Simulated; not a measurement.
# Gd2Mo2C3 (C2/m): response to moved atoms and strain

How does Gd2Mo2C3 (C2/m) push back when it is distorted? Each run changes the relaxed cell in one way.

Method: DFT PBE+U (U_eff = 6 eV on Gd 4f), scalar-relativistic, plane waves, PAW.

3 further runs of the same task are left out: 3 that didn't finish.

### Step 1. The starting structure

It takes space group C2/m (No. 12, monoclinic). Conventional cell: a = 11.924 Å, b = 3.375 Å, c = 5.785 Å, α = 90.00°, β = 113.49°, γ = 90.00°. Around Gd (site symmetry m) lie 5 C at 2.48 to 2.58 Å. Mo (site symmetry m) has 4 C at 2.07 to 2.16 Å as nearest neighbours. Around C (site symmetry m) lie 3 Mo at 2.10 to 2.16 Å and 3 Gd at 2.48 to 2.58 Å. C (site symmetry 2/m) is surrounded by 2 Mo at 2.07 Å and 4 Gd at 2.58 Å.

As a file:

```xyz
7
Lattice="5.9619 -1.6876 -0.0204 5.9619 1.6876 -0.0204 -2.2875 0.0000 5.3140" Properties=species:S:1:pos:R:3 pbc="T T T"
Gd    4.2552    0.0000    0.9396
Gd    5.3810    0.0000    4.3336
Mo    1.1483    0.0000    1.7170
Mo    8.4880    0.0000    3.5562
C     1.3076    0.0000    3.8670
C     8.3287    0.0000    1.4062
C     0.0000    0.0000    0.0000
```

An earlier run at PBE+U (U_eff = 6 eV on Gd 4f) left this cell at 15.253 Å³/atom and -0.02 GPa (8×8×6 mesh).

The changes: atom 7 (C) moved 0.02 Å along z; strain e4 = +0.01, atoms carried along.

### Step 2. Atom 7 (C) moved 0.02 Å along z

input.yaml

```yaml
crystal:
  lattice:
    - [5.9618510147, -1.687592347, -0.0203996445]
    - [5.9618510147, 1.687592347, -0.0203996445]
    - [-2.2874628903, 0.0, 5.3140084237]
  atoms:
    - { symbol: Gd, position: [0.3913676235, 0.3913676235, 0.1798239026], spin: 7.64 }
    - { symbol: Gd, position: [0.6086323765, 0.6086323765, 0.8201760974], spin: 7.64 }
    - { symbol: Mo, position: [0.1585233366, 0.1585233366, 0.3243334197] }
    - { symbol: Mo, position: [0.8414766634, 0.8414766634, 0.6756665803] }
    - { symbol: C, position: [0.2496322319, 0.2496322319, 0.7296116842] }
    - { symbol: C, position: [0.7503677681, 0.7503677681, 0.2703883158] }
    - { symbol: C, position: [0.0007230875, 0.0007230875, 0.0037691889] }
basis:
  ecutwfc: 420
  ecutrho_ratio: 4
kpoints:
  mp_grid: { grid: [8, 8, 6] }
hamiltonian:
  xc: pbe
  hubbard: { sites: [{ species: Gd, l: f, u_eff: 6.0 }] }
scf:
  occupations: { method: gaussian, width: 0.05 }
  lower_state_search: "off"
output:
  forces: true
  stress: true
  eigenvalues: true
  populations: true
  hubbard: { sites: [{ species: Gd, l: f }] }
  write_density: true
  write_potential: true
  elf: true
  volumetric_format: npy
magnetization:
  spin_polarized: true
checkpoint:
  read: start.run
  write: ck
  compress: false
  write_wavefunctions: false
  write_every: 100000
```

start.run holds the converged state of the cell before the atoms were moved.

Launch:

```console
$ dft run input.yaml --threads 4 --pin off --max-ram 8192MiB --backend cpu --events-out ev --progress --plain --runs-dir out
```

Output:

```text
Warning: checkpoint.read: the run can stay near the saved state's solution: 1 site(s) moved relative to the saved geometry (max |Δs| = 3.769e-3 fractional); the SCF starts from the saved state under `checkpoint.density_extrapolation: transplant`, in force with no word given. A run without `checkpoint.read` takes nothing of the state. A lower free energy from it at the same positions (and U, V and field ramp, if any), with starting moments typed, shows a solution that this start missed, and an equal or higher one rules none out (checkpoint.read, Limitations, in the input reference)
Warning: RAYON_NUM_THREADS=4 ignored (pool sized by the plan → 4); use --threads N
Gd: projections on atomic orbitals take those of the free atom [Kr 4d10] 4f7 5s2 5p6 5d1 6s2, of charge +0.00 (hamiltonian.pseudopotentials.projection_atoms); the dataset's partial waves leave at most 2.5e-4 of an orbital's norm unspanned inside its sphere
Mo: projections on atomic orbitals take those of the free atom [Ar 3d10] 4s2 4p6 4d5 5s1, of charge +0.00 (hamiltonian.pseudopotentials.projection_atoms); the dataset's partial waves leave at most 6.0e-6 of an orbital's norm unspanned inside its sphere
C: projections on atomic orbitals take those of the free atom [He] 2s2 2p2, of charge +0.00 (hamiltonian.pseudopotentials.projection_atoms); the dataset's partial waves leave at most 3.7e-9 of an orbital's norm unspanned inside its sphere
Engine: dft, aarch64-unknown-linux-gnu
Pseudopotentials: kind: paw
Pseudopotential: Gd, paw, valence charge 18, recommended cutoff 420 eV (normal), Gd.paw
Pseudopotential: Mo, paw, valence charge 14, recommended cutoff 420 eV (normal), Mo.paw
Pseudopotential: C, paw, valence charge 4, recommended cutoff 420 eV (normal), C.paw
Functional definition: PBE
  parameter kappa = 0.804
  parameter beta = 0.06672455060314922
  exchange = pbe_x(kappa = kappa, mu = beta*pi^2/3)
  correlation = pbe_c(beta = beta)
Crystal: 7 atoms, lattice volume = 106.773 Å³
Basis set: ecut = 420 eV, 2103 PW (Γ), exchange–correlation on 90×90×80 points (8 copies of the dense FFT grid, shifted against one another)
Bands: 55, of which v1, the nominal top of the filled ones, is band 38 counted from 1 (37 counted from 0)
Symmetry: 2 space group operations
Space group: Cm (ITA 8), of the structure as read, at distance tolerance 4.7e-5 Å
Magnetic group: BNS 8.32 (UNI 39), of the structure as read, at distance tolerance 4.7e-5 Å
k-points: 114 of 384 (time reversal used)
Non-local potential: Gd, projectors of the file, l = 0: 3, l = 1: 2, l = 2: 2, l = 3: 3
Non-local potential: Mo, projectors of the file, l = 0: 3, l = 1: 2, l = 2: 2, l = 3: 1
Non-local potential: C, projectors of the file, l = 0: 2, l = 1: 2, l = 2: 1
PAW form: soft (Blöchl's): semilocal exchange-correlation on the pseudo side does not see the compensation charge
PAW one-centre angular grid: Gd, 590 points (default); XC on 64 Gauss nodes
PAW one-centre angular grid: Mo, 590 points (default); XC on 64 Gauss nodes
PAW one-centre angular grid: C, 110 points (default); XC on 64 Gauss nodes
Initial density: read from a saved state, or passed on in memory by an earlier SCF of this step, an earlier step, the calling program or the single point that the run made first, carried with its atoms to this geometry
Starting moments: Σ|m| = 15.28 μB on 2 of 7 sites; this step starts from the density that it was given
Initial wavefunctions: pseudopotential atomic-orbital guess
Functional: x = pbe(κ = 0.804, μ = 0.2195149727645171), c = pbe(β = 0.06672455060314922)
iter 1 solved again at ethr=2.58e-6 eV; its pass at ethr=3.10e-3 eV (dr2=1.96e-3 eV) is discarded
SCF iter   1: F=—  HF=-29331.130478 eV  |F-HF|=—  |Δ(HF+E_count)|=         —  Δρ=6.93e-4 (↑6.57e-4 ↓6.93e-4)  dr2=1.90e-3  dr2_m=3.35e-6  M=14.098 μB ∫|m|=14.695 μB  β_m=0.30  ethr=2.58e-6  ⟨swp⟩=3.0  Hψ=75303  notcnv=0
preconditioner: auto → Kerker (q_TF=auto, 2.578 Å⁻¹)  [metal: Δε(μ)=0.009 eV  Ē_g=11.891 eV  σ=0.050 eV  W_gap=0.11  n_scr=38 (ndim 8)  ℏωp=26.9 eV  f_vac=0.000  D(μ)=2.09/eV (n_scr^D=6)]
spin=Collinear: Kerker preconditioning applied to the charge; magnetization (m = ρ↑ − ρ↓) channel mixes plain (no charge-response kernel on spin).
SCF iter   2: F=—  HF=-29331.130216 eV  |F-HF|=—  |Δ(HF+E_count)|=   2.62e-4  Δρ=5.17e-4 (↑4.91e-4 ↓5.17e-4)  dr2=1.10e-3  dr2_m=2.00e-6  M=14.098 μB ∫|m|=14.695 μB  β_m=0.65  ethr=2.50e-6  ⟨swp⟩=1.0  Hψ=12540  notcnv=0
SCF iter   3: F=—  HF=-29331.129866 eV  |F-HF|=—  |Δ(HF+E_count)|=   3.50e-4  Δρ=5.97e-5 (↑5.79e-5 ↓5.97e-5)  dr2=1.62e-5  dr2_m=7.37e-8  M=14.098 μB ∫|m|=14.695 μB  β_m=0.80  ethr=1.45e-6  ⟨swp⟩=2.0  Hψ=17383  notcnv=0
SCF iter   4: F=—  HF=-29331.129901 eV  |F-HF|=—  |Δ(HF+E_count)|=   3.52e-5  Δρ=3.48e-5 (↑3.48e-5 ↓3.19e-5)  dr2=7.77e-6  dr2_m=1.09e-8  M=14.098 μB ∫|m|=14.695 μB  β_m=0.79  ethr=2.13e-8  ⟨swp⟩=2.2  Hψ=19419  notcnv=0
SCF iter   5: F=—  HF=-29331.129900 eV  |F-HF|=—  |Δ(HF+E_count)|=   7.21e-7  Δρ=1.34e-5 (↑1.12e-5 ↓1.34e-5)  dr2=1.60e-6  dr2_m=2.58e-9  M=14.098 μB ∫|m|=14.695 μB  β_m=0.80  ethr=1.02e-8  ⟨swp⟩=2.1  Hψ=15008  notcnv=0
SCF iter   6: F=—  HF=-29331.129900 eV  |F-HF|=—  |Δ(HF+E_count)|=   9.07e-8  Δρ=4.41e-6 (↑4.41e-6 ↓3.78e-6)  dr2=1.03e-7  dr2_m=2.46e-9  M=14.098 μB ∫|m|=14.695 μB  β_m=0.71  ethr=2.10e-9  ⟨swp⟩=1.7  Hψ=16083  notcnv=0
SCF iter   7: F=-29331.129900 eV  HF=-29331.129900 eV  |F-HF|=9.98e-9  |Δ(HF+E_count)|=   2.78e-8  Δρ=1.97e-6 (↑1.73e-6 ↓1.97e-6)  dr2=2.18e-8  dr2_m=1.86e-10  M=14.098 μB ∫|m|=14.695 μB  ethr=1.32e-10  ⟨swp⟩=9.6  Hψ=80345  notcnv=0
SCF 1 converged in 7 iterations: F = -29331.129900 eV  dr2 = 2.18e-8
SCF converged after 7 iterations
Magnetization: 14.0980 μB (45.0490 up, 30.9510 down)
Absolute magnetization: 14.6955 μB (∫|ρ↑−ρ↓|, with the PAW one-centre terms)
Spin contamination: 0.0879 ħ² per cell (⟨S²⟩ above its minimum at these occupations)
Per-site moments (μB) at R_I (Å): [(6.9426786584449784, 1.0214613513114803), (6.943560152209565, 1.0214613513114803), (-0.05301597283852834, 0.8452236271573706), (-0.05713914866011053, 0.8589390120526285), (-0.030577047932482202, 0.8669475765167733), (-0.031129800336687715, 0.8669475765167736), (-0.04262433506168961, 0.8452236271573706)]
Free energy (F): -29331.129900 eV
Harris-Foulkes:  -29331.129900 eV  (|F-HF|=9.98e-9)
Internal energy: -29331.127291 eV  (E = F + TS)
E sigma→0 (E₀):  -29331.128596 eV
Entropy (-TS):   -0.002609 eV (-0.373 meV/atom)
Fermi energy:    15.436147 eV
--- Per-component energies (eV) ---
  E_band       = -137.297433
  E_kinetic    = 1957.253618
  E_local      = -5940.442899  (includes V_loc(G=0)·N_el)
  E_nonlocal   = 931.432457
  E_hartree    = 2304.974432
  E_xc         = -982.457535
  E_vxc        = -1148.753783  (∫ρ·V_xc dr)
  E_hubbard    = 0.222453  (on-site DFT+U / exact-exchange correction)
  E_vhub       = -41.671618  (the Hubbard potential's part of the band-sum identity)
  E_paw        = -19591.010244  (= ΣΔE_a)
  E_vpaw       = -505.063784  (= ΣTr[D̂ρ^β])
  E_aug_tail   = 0.000078  (compensation charges beyond the density's cutoff)
  E_ewald      = -8011.099652
  E_smearing   = -0.002609  (= −TS)
  E_closure    = 0.000000  (closes the sum)
  Σ components = -29331.129900   (vs F -29331.129900, Δ=0.00e0)
--- Forces (eV/Å), atoms counted from 1 ---
  atom   1  Gd    -0.01959872     0.00000000     0.01169205
  atom   2  Gd    -0.01929643    -0.00000000     0.01265546
  atom   3  Mo     0.03827736    -0.00000000     0.07624116
  atom   4  Mo     0.02804178     0.00000000     0.06928427
  atom   5  C      0.01946024    -0.00000000     0.02676724
  atom   6  C      0.01649978     0.00000000     0.02834733
  atom   7  C     -0.06345329     0.00000000    -0.22499556
  max |Σ_I F_I| component: 6.93e-5 eV/Å
--- Stress (GPa, compression-positive) ---
        0.007026       0.000000       0.018569
        0.000000      -0.004367       0.000000
        0.018569       0.000000      -0.006502
  P = ⅓ Tr σ = -0.0013 GPa (-0.013 kbar)
--- Band table (eV; the first three rows and the last of 228) ---
  k-point 0 ↑: bands = ["-45.4978", "-45.4279", "-29.0187", "-28.9774", "-19.8682", "-19.6494", "-19.5834", "-19.4720", "-19.4662", "-19.4233", "-6.7442", "-6.5535", "-6.4764", "-6.2451", "-6.1282", "-6.0960", "4.0378", "5.2064", "6.1840", "8.2394", "8.2708", "8.2839", "8.2896", "8.2911", "8.3027", "8.3189", "8.3287", "8.3508", "8.3509", "8.3676", "8.3730", "8.3935", "8.4516", "10.1442", "10.7578", "11.4875", "11.8167", "11.9697", "12.4302", "12.7795", "13.5997", "13.9061", "14.3800", "14.7093", "14.7467", "15.5801", "16.2244", "16.9964", "17.5795", "17.8773", "18.3380", "18.6963", "19.3373", "19.5477", "19.9033"]
  k-point 1 ↑: bands = ["-45.4978", "-45.4279", "-29.0167", "-28.9795", "-19.8664", "-19.6496", "-19.5831", "-19.4720", "-19.4660", "-19.4248", "-6.7249", "-6.5604", "-6.4787", "-6.2649", "-6.1339", "-6.0908", "4.1702", "5.1851", "6.0814", "8.2385", "8.2616", "8.2781", "8.2926", "8.2955", "8.2965", "8.3255", "8.3292", "8.3491", "8.3526", "8.3659", "8.3680", "8.3973", "8.4372", "10.2106", "10.6804", "11.7427", "11.8432", "11.9735", "12.4218", "12.7254", "13.1697", "13.7365", "14.3582", "14.7666", "15.0126", "15.6922", "16.0990", "17.1135", "17.5500", "18.0909", "18.2988", "18.5105", "19.2993", "19.7312", "19.7761"]
  k-point 2 ↑: bands = ["-45.4977", "-45.4280", "-29.0119", "-28.9847", "-19.8625", "-19.6500", "-19.5824", "-19.4719", "-19.4655", "-19.4281", "-6.6808", "-6.5765", "-6.4805", "-6.3103", "-6.1424", "-6.0833", "4.5103", "5.1280", "5.8043", "8.2269", "8.2431", "8.2701", "8.2841", "8.2959", "8.3080", "8.3286", "8.3389", "8.3456", "8.3555", "8.3597", "8.3652", "8.4019", "8.4131", "10.4876", "10.8031", "11.7372", "11.8980", "11.9522", "11.9777", "12.6225", "13.0445", "13.5286", "14.3404", "14.8602", "15.6239", "15.7481", "15.9248", "17.2299", "17.2377", "18.1673", "18.2722", "18.4090", "19.2542", "19.5773", "20.1761"]
  k-point 113 ↓: bands = ["-45.5543", "-45.4845", "-25.9298", "-25.8870", "-19.9160", "-19.7050", "-19.6597", "-19.5536", "-19.5220", "-19.4755", "-4.6252", "-4.5035", "-4.2284", "-3.9678", "-3.8464", "-3.7709", "4.9363", "5.2407", "5.6845", "10.4031", "11.1358", "11.6539", "11.7452", "11.8629", "12.0771", "12.3878", "13.3125", "13.8440", "14.7664", "14.8287", "14.9742", "15.0217", "16.4876", "16.7671", "18.3389", "18.7984", "18.8929", "19.0556", "19.2292", "19.2699", "19.2990", "19.3869", "19.5025", "19.5892", "19.6688", "19.6878", "19.6937", "19.6997", "19.7181", "19.7635", "19.7975", "19.9772", "20.3660", "20.3663", "20.4197"]
Occupation matrices written to <dir>
--- Löwdin populations: 7 sites ---
  site symbol       q [e]    m [muB]
     0     Gd     17.6004     7.1970
     1     Gd     17.6001     7.1991
     2     Mo     13.4220    -0.0816
     3     Mo     13.4279    -0.0863
     4      C      4.5779    -0.0364
     5      C      4.5788    -0.0372
     6      C      4.6013    -0.0591
  spilling = 0.002519 (of n_electrons = 76.000000)
--- Occupation matrices: 2 shells (run DFT+U table (all-electron-ortho-atomic); ε = 3.67e-5) ---
  Gd0 f_4F: site group Cs (m)
  Gd0 f_4F up     Tr n = 6.9910  λ = 0.998 0.998 0.999 0.999 0.999 0.999 1.000  [y(3x2-y2) 0.57 A''(1.00) | z3 0.78 A'(1.00) | xz2 0.61 A'(1.00) | yz2 0.79 A''(1.00) | x(x2-3y2) 0.38 A'(1.00) | xyz 0.50 A''(1.00) | z(x2-y2) 0.56 A'(1.00)]
  Gd0 f_4F dn     Tr n = 0.0284  λ = 0.002 0.003 0.003 0.004 0.005 0.006 0.006  [y(3x2-y2) 0.42 A''(1.00) | z(x2-y2) 0.94 A'(1.00) | z3 0.60 A'(1.00) | yz2 0.60 A''(1.00) | xz2 0.57 A'(1.00) | x(x2-3y2) 0.76 A'(1.00) | y(3x2-y2) 0.56 A''(1.00)]
  Gd1 f_4F: site group Cs (m)
  Gd1 f_4F up     Tr n = 6.9912  λ = 0.998 0.998 0.999 0.999 0.999 0.999 1.000  [y(3x2-y2) 0.56 A''(1.00) | z3 0.78 A'(1.00) | xz2 0.59 A'(1.00) | yz2 0.78 A''(1.00) | x(x2-3y2) 0.40 A'(1.00) | xyz 0.48 A''(1.00) | z(x2-y2) 0.57 A'(1.00)]
  Gd1 f_4F dn     Tr n = 0.0282  λ = 0.002 0.003 0.003 0.004 0.005 0.006 0.006  [y(3x2-y2) 0.43 A''(1.00) | z(x2-y2) 0.95 A'(1.00) | z3 0.61 A'(1.00) | yz2 0.61 A''(1.00) | xz2 0.56 A'(1.00) | x(x2-3y2) 0.75 A'(1.00) | y(3x2-y2) 0.56 A''(1.00)]
  Tr n, λ and their labels are of the run-group-symmetrised matrices; stabiliser: 2 of 4 elements of G0×{1,Θ} (closed), max defect 4.9e-15 at τ = 7.8e-6
```

It took 45 s on 4 threads of Arm Neoverse V1, shared host; peak memory 1.4 GiB.

Read off: volume 15.253 Å³/atom, pressure 0.00 GPa, no gap, moments in the atoms' spheres Gd 6.94; Mo -0.05, -0.06 μB.

Forces on the atoms, as numbers:

| atom | x (eV/Å) | y (eV/Å) | z (eV/Å) |
| --- | --- | --- | --- |
| Gd1 | -0.020 | 0.000 | 0.012 |
| Gd2 | -0.019 | 0.000 | 0.013 |
| Mo3 | 0.038 | 0.000 | 0.076 |
| Mo4 | 0.028 | 0.000 | 0.069 |
| C5 | 0.019 | 0.000 | 0.027 |
| C6 | 0.016 | 0.000 | 0.028 |
| C7 | -0.063 | 0.000 | -0.225 |

Axes a, b and c in the maps are those of this run's conventional cell (a, b, c = 11.924, 3.375, 5.785 Å).

Density in a lattice plane of the grid's cell (edges 11.92 and 5.79 Å, at 0.000 of the third edge), which holds Gd and Mo and C.

Ten even steps from '0' (0.07 e/Å³) to '9' (11.05 e/Å³):
```
100000000000003730000001
000000110000029920001200
000001100000013200025510
000000000000000000035200
000000000000000000000000
000253000000000000000000
001552000231000000110000
000210002992000001100000
010000003730000000000000
110000000000000000000001
```
Columns run along the first of these edges and rows up along the second, over one cell in 24 and 10 even steps from the bottom left corner. Atoms in the plane (fractional): Gd at (0.61, 0.82), Gd at (0.39, 0.18), Mo at (0.84, 0.68), Mo at (0.16, 0.32), C at (0.75, 0.27), C at (0.25, 0.73), C at (1.00, 1.00).

ELF in the same plane.

Ten even steps from ' ' (0.01) to '@' (0.83):
```
%%%%==..::**%%##==......  ==@@@@@@==..--::::**@@
##--  ..**@@**##%%==::....@@****@@..::::**##--++
==..  --@@##..%%**----..::%%@@%%::....##++##==--
++----++%%@@%%**==--==::..----....::::%%####::==
++++--::::--..::----::......::----::..--::::--++
++==::####%%::::....----..::==--==**%%@@%%++----
==--++##++##....::%%@@%%::..----**%%..##@@--  ..
##++--##**::::..@@****@@....::==%%##**@@**..  --
%%@@**::::--..==@@@@@@==  ......==##%%**::..--%%
  ##%%==--::....++++..  ..  ..++++....::--==%%##
```
Columns run along the first of these edges and rows up along the second, over one cell in 24 and 10 even steps from the bottom left corner. Atoms in the plane (fractional): Gd at (0.61, 0.82), Gd at (0.39, 0.18), Mo at (0.84, 0.68), Mo at (0.16, 0.32), C at (0.75, 0.27), C at (0.25, 0.73), C at (1.00, 1.00).

Both are smooth fields of the valence electrons: close to the nuclei they are not physical.

Spin density (up less down) in a lattice plane of the grid's cell (edges 11.92 and 5.79 Å, at 0.000 of the third edge), which holds Gd and Mo and C.

Ten even steps from '0' (-0.05 e/Å³) to '9' (10.32 e/Å³):
```
000000000000001510000000
000000000000009900000000
000000000000001000000000
000000000000000000000000
000000000000000000000000
000000000000000000000000
000000000010000000000000
000000000990000000000000
000000001510000000000000
000000000000000000000000
```
Columns run along the first of these edges and rows up along the second, over one cell in 24 and 10 even steps from the bottom left corner. Atoms in the plane (fractional): Gd at (0.61, 0.82), Gd at (0.39, 0.18), Mo at (0.84, 0.68), Mo at (0.16, 0.32), C at (0.75, 0.27), C at (0.25, 0.73), C at (1.00, 1.00).

Maxima of ELF outside the ion cores: 0.85 beside C, off the lines to its neighbours, 0.8 Å from C; 0.82 in the shell around C, 0.6 Å from C; 0.51 between the atoms, 2.1 Å from Mo.

[end of part 1 of 2]
